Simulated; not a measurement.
# H on a two-dimensional sheet of SnO: a line through an energy map, part 3 of 4

One line of a two-coordinate grid on H on a two-dimensional sheet of SnO (4 atoms of substrate and one adsorbate in a 1 × 1 cell): position of H5 along the second surface vector, from above Sn4 is varied, at position of H5 along the first surface vector, from above Sn4 = 0.000.

DFT PBE+D3(BJ), scalar-relativistic, plane waves, PAW.

## (6) Grid point (0/8, 3/8) of the map's two axes

Contents of input.yaml:

```yaml
crystal:
  lattice:
    - [3.8201629938, 0.0, 0.0]
    - [0.0, 3.8201629938, 0.0]
    - [0.0, 0.0, 19.4630415395]
  atoms:
    - { symbol: Sn, position: [0.75, 0.25, 0.205517724] }
    - { symbol: O, position: [0.25, 0.25, 0.2662235889] }
    - { symbol: O, position: [0.75, 0.75, 0.2662235889] }
    - { symbol: Sn, position: [0.25, 0.75, 0.3269294538] }
    - { symbol: H, position: [0.25, 1.125, 0.4707918606], spin: 1.0 }
basis:
  ecutwfc: 420
kpoints:
  mp_grid: { grid: [7, 7, 1] }
hamiltonian:
  xc: pbe
  pseudopotentials: { kind: paw, paw: { folder: soft_1 } }
  dispersion: d3bj
scf:
  occupations: { method: gaussian, width: 0.05 }
output:
  forces: true
  eigenvalues: true
  populations: true
magnetization:
  spin_polarized: true
efield:
  axis: 3
  dipole_correction: true
  ramp_width: 0.04
```

The run is started by

```bash
$ dft run input.yaml --threads 1 --pin off --max-ram 3072MiB --backend cpu --events-out ev --progress --plain --runs-dir out
```

The program printed:

```text
Warning: RAYON_NUM_THREADS=1 ignored (pool sized by the plan → 1); use --threads N
Engine: dft, aarch64-unknown-linux-gnu
Pseudopotentials: kind: paw
Pseudopotential: Sn, paw, valence charge 14, recommended cutoff 420 eV (normal), <dir>
Pseudopotential: O, paw, valence charge 6, recommended cutoff 420 eV (normal), <dir>
Pseudopotential: H, paw, valence charge 1, recommended cutoff 420 eV (normal), <dir>
Functional definition: PBE
  parameter kappa = 0.804
  parameter beta = 0.06672455060314922
  exchange = pbe_x(kappa = kappa, mu = beta*pi^2/3)
  correlation = pbe_c(beta = beta)
Crystal: 5 atoms, lattice volume = 284.037 Å³
Basis set: ecut = 420 eV, 5561 PW (Γ), exchange–correlation on 54×54×270 points (8 copies of the dense FFT grid, shifted against one another)
Bands: 26, of which v1, the nominal top of the filled ones, is band 21 counted from 1 (20 counted from 0)
Symmetry: 2 space group operations
k-points: 16 of 49 (time reversal used)
Non-local potential: Sn, projectors of the file, l = 0: 2, l = 1: 2, l = 2: 2, l = 3: 1
Non-local potential: O, projectors of the file, l = 0: 2, l = 1: 2, l = 2: 1
Non-local potential: H, projectors of the file, l = 0: 2, l = 1: 1
PAW form: soft (Blöchl's): semilocal exchange-correlation on the pseudo side does not see the compensation charge
PAW one-centre angular grid: Sn, 590 points (default); XC on 64 Gauss nodes
PAW one-centre angular grid: O, 110 points (default); XC on 64 Gauss nodes
PAW one-centre angular grid: H, 110 points (default); XC on 64 Gauss nodes
Starting moments: Σ|m| = 1 μB on 1 of 5 sites
Initial wavefunctions: pseudopotential atomic-orbital guess
Functional: x = pbe(κ = 0.804, μ = 0.2195149727645171), c = pbe(β = 0.06672455060314922)
SCF iter   1: F=—  HF=-13201.708986 eV  |F-HF|=—  |Δ(HF+E_count)|=         —  Δρ=3.53e-2 (↑3.53e-2 ↓3.48e-2)  dr2=1.66e1  dr2_m=6.36e-3  M=1.000 μB ∫|m|=1.008 μB  β_m=1.00  ethr=3.10e-3  p=0.000 e·Å  D=2.36e-6 V/Å  ΔV_dip=-0.00 eV  dr2_dipole=8.57e-6  V_vac-E_F(+/−)=5.89/5.89 eV  ⟨swp⟩=7.2  Hψ=4047  notcnv=0
efield: sawtooth ramp at fractional position 0.8182 (placed from the atoms, in the widest stretch of the axis that holds none; the zero of the levels goes with the place), width 0.0400; the density the first Hamiltonian is built on has a dipole p = 0.000 e·Å; the dipole correction subtracts the counter field D = 2.36e-6 V/Å, which shifts the + side's vacuum level by -0.00 eV against the − side's; the planar-averaged density in the ramp window peaks in size at 3.6e-6 e/Å³
preconditioner: auto → Resta (q_TF=auto, 1.976 Å⁻¹)  ε∞=1.6  [insulator: Δε(μ)=2.597 eV  Ē_g=18.157 eV  σ=0.050 eV  W_gap=1.00  n_scr=40 (ndim 8)  ℏωp=14.1 eV  f_vac=0.611  D(μ)=0.00/eV (n_scr^D=0)  ε∞_Penn≈1.6  vacuum switching on, ρ_ref=2.4e-2 e/Å³]
spin=Collinear: Resta preconditioning applied to the charge; magnetization (m = ρ↑ − ρ↓) channel mixes plain (no charge-response kernel on spin).
SCF iter   2: F=—  HF=-13197.793150 eV  |F-HF|=—  |Δ(HF+E_count)|=    3.92e0  Δρ=9.18e-3 (↑9.18e-3 ↓9.00e-3)  dr2=7.09e-1  dr2_m=2.64e-3  M=1.000 μB ∫|m|=1.020 μB  β_m=1.00  ethr=3.10e-3  p=-0.001 e·Å  D=-3.52e-4 V/Å  ΔV_dip=0.01 eV  dr2_dipole=2.39e-3  V_vac-E_F(+/−)=4.45/4.45 eV  ⟨swp⟩=4.2  Hψ=2056  notcnv=0  defer=41  κ⁻¹=1.0e0(r=1)
SCF iter   3: F=—  HF=-13197.703813 eV  |F-HF|=—  |Δ(HF+E_count)|=   8.93e-2  Δρ=6.45e-3 (↑6.45e-3 ↓6.34e-3)  dr2=3.01e-1  dr2_m=1.00e-3  M=1.000 μB ∫|m|=1.024 μB  β_m=1.00  ethr=1.73e-3  p=-0.020 e·Å  D=-1.26e-2 V/Å  ΔV_dip=0.25 eV  dr2_dipole=1.01e-3  V_vac-E_F(+/−)=4.70/4.45 eV  ⟨swp⟩=2.0  Hψ=1199  notcnv=0  defer=41  κ⁻¹=6.2e-3(r=2)
SCF iter   4: F=—  HF=-13197.665116 eV  |F-HF|=—  |Δ(HF+E_count)|=   3.87e-2  Δρ=1.67e-3 (↑1.62e-3 ↓1.67e-3)  dr2=2.85e-2  dr2_m=6.10e-5  M=1.000 μB ∫|m|=1.025 μB  β_m=1.00  ethr=7.34e-4  p=-0.053 e·Å  D=-3.41e-2 V/Å  ΔV_dip=0.66 eV  dr2_dipole=1.03e-3  V_vac-E_F(+/−)=4.93/4.27 eV  ⟨swp⟩=2.8  Hψ=1599  notcnv=0  defer=41  κ⁻¹=2.5e-4(r=3)
SCF iter   5: F=—  HF=-13197.664442 eV  |F-HF|=—  |Δ(HF+E_count)|=   6.74e-4  Δρ=9.93e-4 (↑9.68e-4 ↓9.93e-4)  dr2=6.34e-3  dr2_m=5.92e-6  M=1.000 μB ∫|m|=1.025 μB  β_m=0.30  ethr=6.94e-5  p=-0.036 e·Å  D=-2.28e-2 V/Å  ΔV_dip=0.44 eV  dr2_dipole=1.86e-4  V_vac-E_F(+/−)=4.75/4.30 eV  ⟨swp⟩=3.6  Hψ=1575  notcnv=0  defer=41  κ⁻¹=2.2e-4(r=4)
SCF iter   6: F=—  HF=-13197.665209 eV  |F-HF|=—  |Δ(HF+E_count)|=   7.67e-4  Δρ=2.69e-4 (↑2.69e-4 ↓2.64e-4)  dr2=6.69e-4  dr2_m=3.48e-6  M=1.000 μB ∫|m|=1.025 μB  β_m=1.00  ethr=1.55e-5  p=-0.039 e·Å  D=-2.47e-2 V/Å  ΔV_dip=0.48 eV  dr2_dipole=1.95e-5  V_vac-E_F(+/−)=4.76/4.27 eV  ⟨swp⟩=2.2  Hψ=1094  notcnv=0  defer=41  κ⁻¹=6.5e-5(r=5)
SCF iter   7: F=—  HF=-13197.665547 eV  |F-HF|=—  |Δ(HF+E_count)|=   3.38e-4  Δρ=1.56e-4 (↑1.56e-4 ↓1.50e-4)  dr2=1.56e-4  dr2_m=3.33e-7  M=1.000 μB ∫|m|=1.025 μB  β_m=1.00  ethr=1.63e-6  p=-0.040 e·Å  D=-2.57e-2 V/Å  ΔV_dip=0.50 eV  dr2_dipole=1.11e-6  V_vac-E_F(+/−)=4.76/4.26 eV  ⟨swp⟩=2.3  Hψ=1011  notcnv=0  defer=41  κ⁻¹=2.0e-6(r=6)
SCF iter   8: F=—  HF=-13197.665657 eV  |F-HF|=—  |Δ(HF+E_count)|=   1.10e-4  Δρ=3.54e-5 (↑3.54e-5 ↓3.17e-5)  dr2=1.89e-5  dr2_m=1.78e-7  M=1.000 μB ∫|m|=1.026 μB  β_m=1.20  ethr=3.80e-7  p=-0.039 e·Å  D=-2.51e-2 V/Å  ΔV_dip=0.49 eV  dr2_dipole=5.70e-8  V_vac-E_F(+/−)=4.76/4.27 eV  ⟨swp⟩=2.0  Hψ=1065  notcnv=0  defer=41
Mixer restart at iter 8: flushing history
spin-set hold released at iteration 8 (settled: charge residual and site-moment steps within their bounds): the magnetisation degrees of freedom join the quasi-Newton model from the next iteration; the mixer history was flushed
SCF iter   9: F=—  HF=-13197.665566 eV  |F-HF|=—  |Δ(HF+E_count)|=   9.05e-5  Δρ=1.63e-5 (↑1.49e-5 ↓1.63e-5)  dr2=2.97e-6  dr2_m=2.30e-8  M=1.000 μB ∫|m|=1.026 μB  β_m=0.39  ethr=4.60e-8  p=-0.039 e·Å  D=-2.50e-2 V/Å  ΔV_dip=0.49 eV  dr2_dipole=5.03e-8  V_vac-E_F(+/−)=4.76/4.27 eV  ⟨swp⟩=2.3  Hψ=1055  notcnv=0  defer=41
density mixer auto → msr1: gapped (density of states about μ 0.04 of a free-electron gas's, 40 screened modes)
SCF iter  10: F=—  HF=-13197.665575 eV  |F-HF|=—  |Δ(HF+E_count)|=   8.47e-6  Δρ=1.02e-5 (↑1.02e-5 ↓8.06e-6)  dr2=1.06e-6  dr2_m=3.64e-8  M=1.000 μB ∫|m|=1.026 μB  β_m=0.52  ethr=7.23e-9  p=-0.039 e·Å  D=-2.49e-2 V/Å  ΔV_dip=0.48 eV  dr2_dipole=4.54e-12  V_vac-E_F(+/−)=4.76/4.27 eV  ⟨swp⟩=2.0  Hψ=1092  notcnv=0  defer=41
iter 11 did not close the SCF: its close was put off for a magnetic moment that had not settled (scf_convergence_deferred on its scf_iter line)
SCF iter  11: F=-13197.665579 eV  HF=-13197.665579 eV  |F-HF|=2.01e-7  |Δ(HF+E_count)|=   4.46e-6  Δρ=4.87e-6 (↑3.54e-6 ↓4.87e-6)  dr2=8.89e-8  dr2_m=3.42e-8  M=1.000 μB ∫|m|=1.026 μB  β_m=0.58  ethr=2.44e-10  p=-0.039 e·Å  D=-2.49e-2 V/Å  ΔV_dip=0.48 eV  dr2_dipole=1.22e-8  V_vac-E_F(+/−)=4.75/4.27 eV  ⟨swp⟩=12.6  Hψ=4882  notcnv=0
iter 12 did not close the SCF: its close was put off for a magnetic moment that had not settled (scf_convergence_deferred on its scf_iter line)
SCF iter  12: F=-13197.665579 eV  HF=-13197.665579 eV  |F-HF|=1.23e-8  |Δ(HF+E_count)|=   2.52e-7  Δρ=3.28e-6 (↑2.30e-6 ↓3.28e-6)  dr2=6.81e-8  dr2_m=1.53e-8  M=1.000 μB ∫|m|=1.026 μB  β_m=0.58  ethr=2.17e-10  p=-0.039 e·Å  D=-2.48e-2 V/Å  ΔV_dip=0.48 eV  dr2_dipole=2.08e-8  V_vac-E_F(+/−)=4.75/4.27 eV  ⟨swp⟩=3.3  Hψ=3146  notcnv=0
iter 13 did not close the SCF: its close was put off for a magnetic moment that had not settled (scf_convergence_deferred on its scf_iter line)
SCF iter  13: F=-13197.665579 eV  HF=-13197.665579 eV  |F-HF|=5.33e-9  |Δ(HF+E_count)|=   5.01e-8  Δρ=1.49e-6 (↑1.49e-6 ↓1.22e-6)  dr2=6.64e-9  dr2_m=3.76e-9  M=1.000 μB ∫|m|=1.026 μB  β_m=0.68  ethr=1.66e-10  p=-0.039 e·Å  D=-2.49e-2 V/Å  ΔV_dip=0.48 eV  dr2_dipole=3.81e-11  V_vac-E_F(+/−)=4.75/4.27 eV  ⟨swp⟩=3.4  Hψ=2936  notcnv=0
SCF iter  14: F=-13197.665579 eV  HF=-13197.665579 eV  |F-HF|=5.02e-9  |Δ(HF+E_count)|=   1.24e-8  Δρ=9.09e-7 (↑9.08e-7 ↓9.09e-7)  dr2=7.14e-9  dr2_m=4.27e-10  M=1.000 μB ∫|m|=1.026 μB  ethr=1.62e-11  p=-0.039 e·Å  D=-2.49e-2 V/Å  ΔV_dip=0.48 eV  dr2_dipole=1.92e-11  V_vac-E_F(+/−)=4.75/4.27 eV  ⟨swp⟩=2.7  Hψ=2620  notcnv=0
SCF 1 converged in 14 iterations: F = -13197.665579 eV  dr2 = 7.14e-9
SCF converged after 14 iterations
Magnetization: 1.0000 μB (21.0000 up, 20.0000 down)
Absolute magnetization: 1.0244 μB (∫|ρ↑−ρ↓|, with the PAW one-centre terms)
Spin contamination: 0.0026 ħ² per cell (⟨S²⟩ above its minimum at these occupations)
Per-site moments (μB) at R_I (Å): [(0.0005207794920357312, 0.9264645915075692), (0.018949348465192112, 0.9264645915075692), (0.02052124649848296, 0.9264645915075692), (0.021178469371872233, 0.9264645915075694), (0.8380168248363427, 1.2973916115148107)]
Free energy (F): -13197.665579 eV
Harris-Foulkes:  -13197.665579 eV  (|F-HF|=5.02e-9)
Internal energy: -13197.665579 eV  (E = F + TS)
E sigma→0 (E₀):  -13197.665579 eV
Fermi energy:    -0.865874 eV
Dipole field:    D = -0.024900 V/Å  (p = -0.039085 e·Å, saw-weighted, corrected)
Work function:   Φ+ = 4.7545 eV   Φ− = 4.2697 eV
Levels:          The Fermi level and band energies are counted from a zero that moves with the ramp; work functions are not
--- Per-component energies (eV) ---
  E_band       = -608.624100
  E_kinetic    = 682.465996
  E_local      = -23878.029520  (includes V_loc(G=0)·N_el)
  E_nonlocal   = 395.547086
  E_hartree    = 11638.294880
  E_xc         = -401.792153
  E_vxc        = -351.638581  (∫ρ·V_xc dr)
  E_paw        = -9063.587604  (= ΣΔE_a)
  E_vpaw       = -732.231585  (= ΣTr[D̂ρ^β])
  E_aug_tail   = 0.001362  (compensation charges beyond the density's cutoff)
  E_efield     = 0.000487  (sawtooth field / dipole correction)
  E_vefield    = -1.329145  (∫n·V_field dr)
  E_ewald      = 7430.028503
  E_disp       = -0.594616  (pairwise vdW)
  E_smearing   = -0.000000  (= −TS)
  E_closure    = 0.000000  (closes the sum)
  Σ components = -13197.665579   (vs F -13197.665579, Δ=0.00e0)
--- Forces (eV/Å), atoms counted from 1 ---
  atom   1  Sn     0.00000000    -0.00096160     0.02741753
  atom   2  O     -0.00000000    -0.01517289    -0.02071313
  atom   3  O     -0.00000000     0.00450057    -0.00797388
  atom   4  Sn     0.00000000     0.02006607     0.10426820
  atom   5  H     -0.00000000    -0.00843424    -0.10303116
  max |Σ_I F_I| component: 3.24e-5 eV/Å
--- Band table (eV; the first three rows and the last of 32) ---
  k-point 0 ↑: bands = ["-22.5641", "-22.2032", "-22.1608", "-22.1599", "-22.1510", "-22.1172", "-22.1146", "-22.0842", "-22.0786", "-22.0774", "-20.6401", "-18.1441", "-8.8889", "-6.6341", "-6.6335", "-5.8233", "-4.0855", "-4.0430", "-3.6526", "-3.6512", "-1.7835", "1.1938", "1.7045", "3.2977", "3.5537", "3.6424"]
  k-point 1 ↑: bands = ["-22.5547", "-22.2036", "-22.1635", "-22.1602", "-22.1549", "-22.1429", "-22.1147", "-22.1079", "-22.0791", "-22.0695", "-20.4778", "-18.2393", "-8.8375", "-6.6309", "-6.5074", "-6.0269", "-4.3757", "-4.1073", "-3.8291", "-3.4508", "-1.7759", "1.6059", "2.1100", "2.8652", "3.5245", "3.7968"]
  k-point 2 ↑: bands = ["-22.5286", "-22.2964", "-22.1696", "-22.1634", "-22.1589", "-22.1552", "-22.1076", "-22.0913", "-22.0819", "-22.0652", "-20.0669", "-18.5256", "-8.6641", "-6.7414", "-6.4714", "-6.1437", "-4.7102", "-4.3025", "-4.1394", "-3.1558", "-1.8604", "1.8279", "2.2124", "2.9311", "3.2378", "4.1732"]
  k-point 15 ↓: bands = ["-22.4903", "-22.4760", "-22.1739", "-22.1501", "-22.1417", "-22.1176", "-22.0676", "-22.0644", "-22.0613", "-22.0408", "-19.0629", "-18.9329", "-9.3705", "-9.2364", "-5.9713", "-5.7429", "-3.2392", "-3.0065", "-2.7603", "-2.5434", "0.7394", "1.2420", "1.8661", "3.2205", "3.6215", "4.8451"]
--- Löwdin populations: 5 sites ---
  site symbol       q [e]    m [muB]
     0     Sn     13.1685     0.0041
     1      O      6.7653     0.0200
     2      O      6.7657     0.0207
     3     Sn     13.1558     0.0263
     4      H      1.0185     0.9260
  spilling = 0.003080 (of n_electrons = 41.000000)
```

Run time: 40 s. Hardware: 1 thread of Arm Neoverse V1, shared host; peak memory 0.5 GiB.

Read from this run: gap on the mesh 1.76 eV; ionisation potential 5.64 eV (top face), 5.15 eV (bottom face); electron affinity 3.87 eV (top face), 3.39 eV (bottom face); dipole along +c -0.039 e·Å per cell.

(Continued in part 4 of 4.)
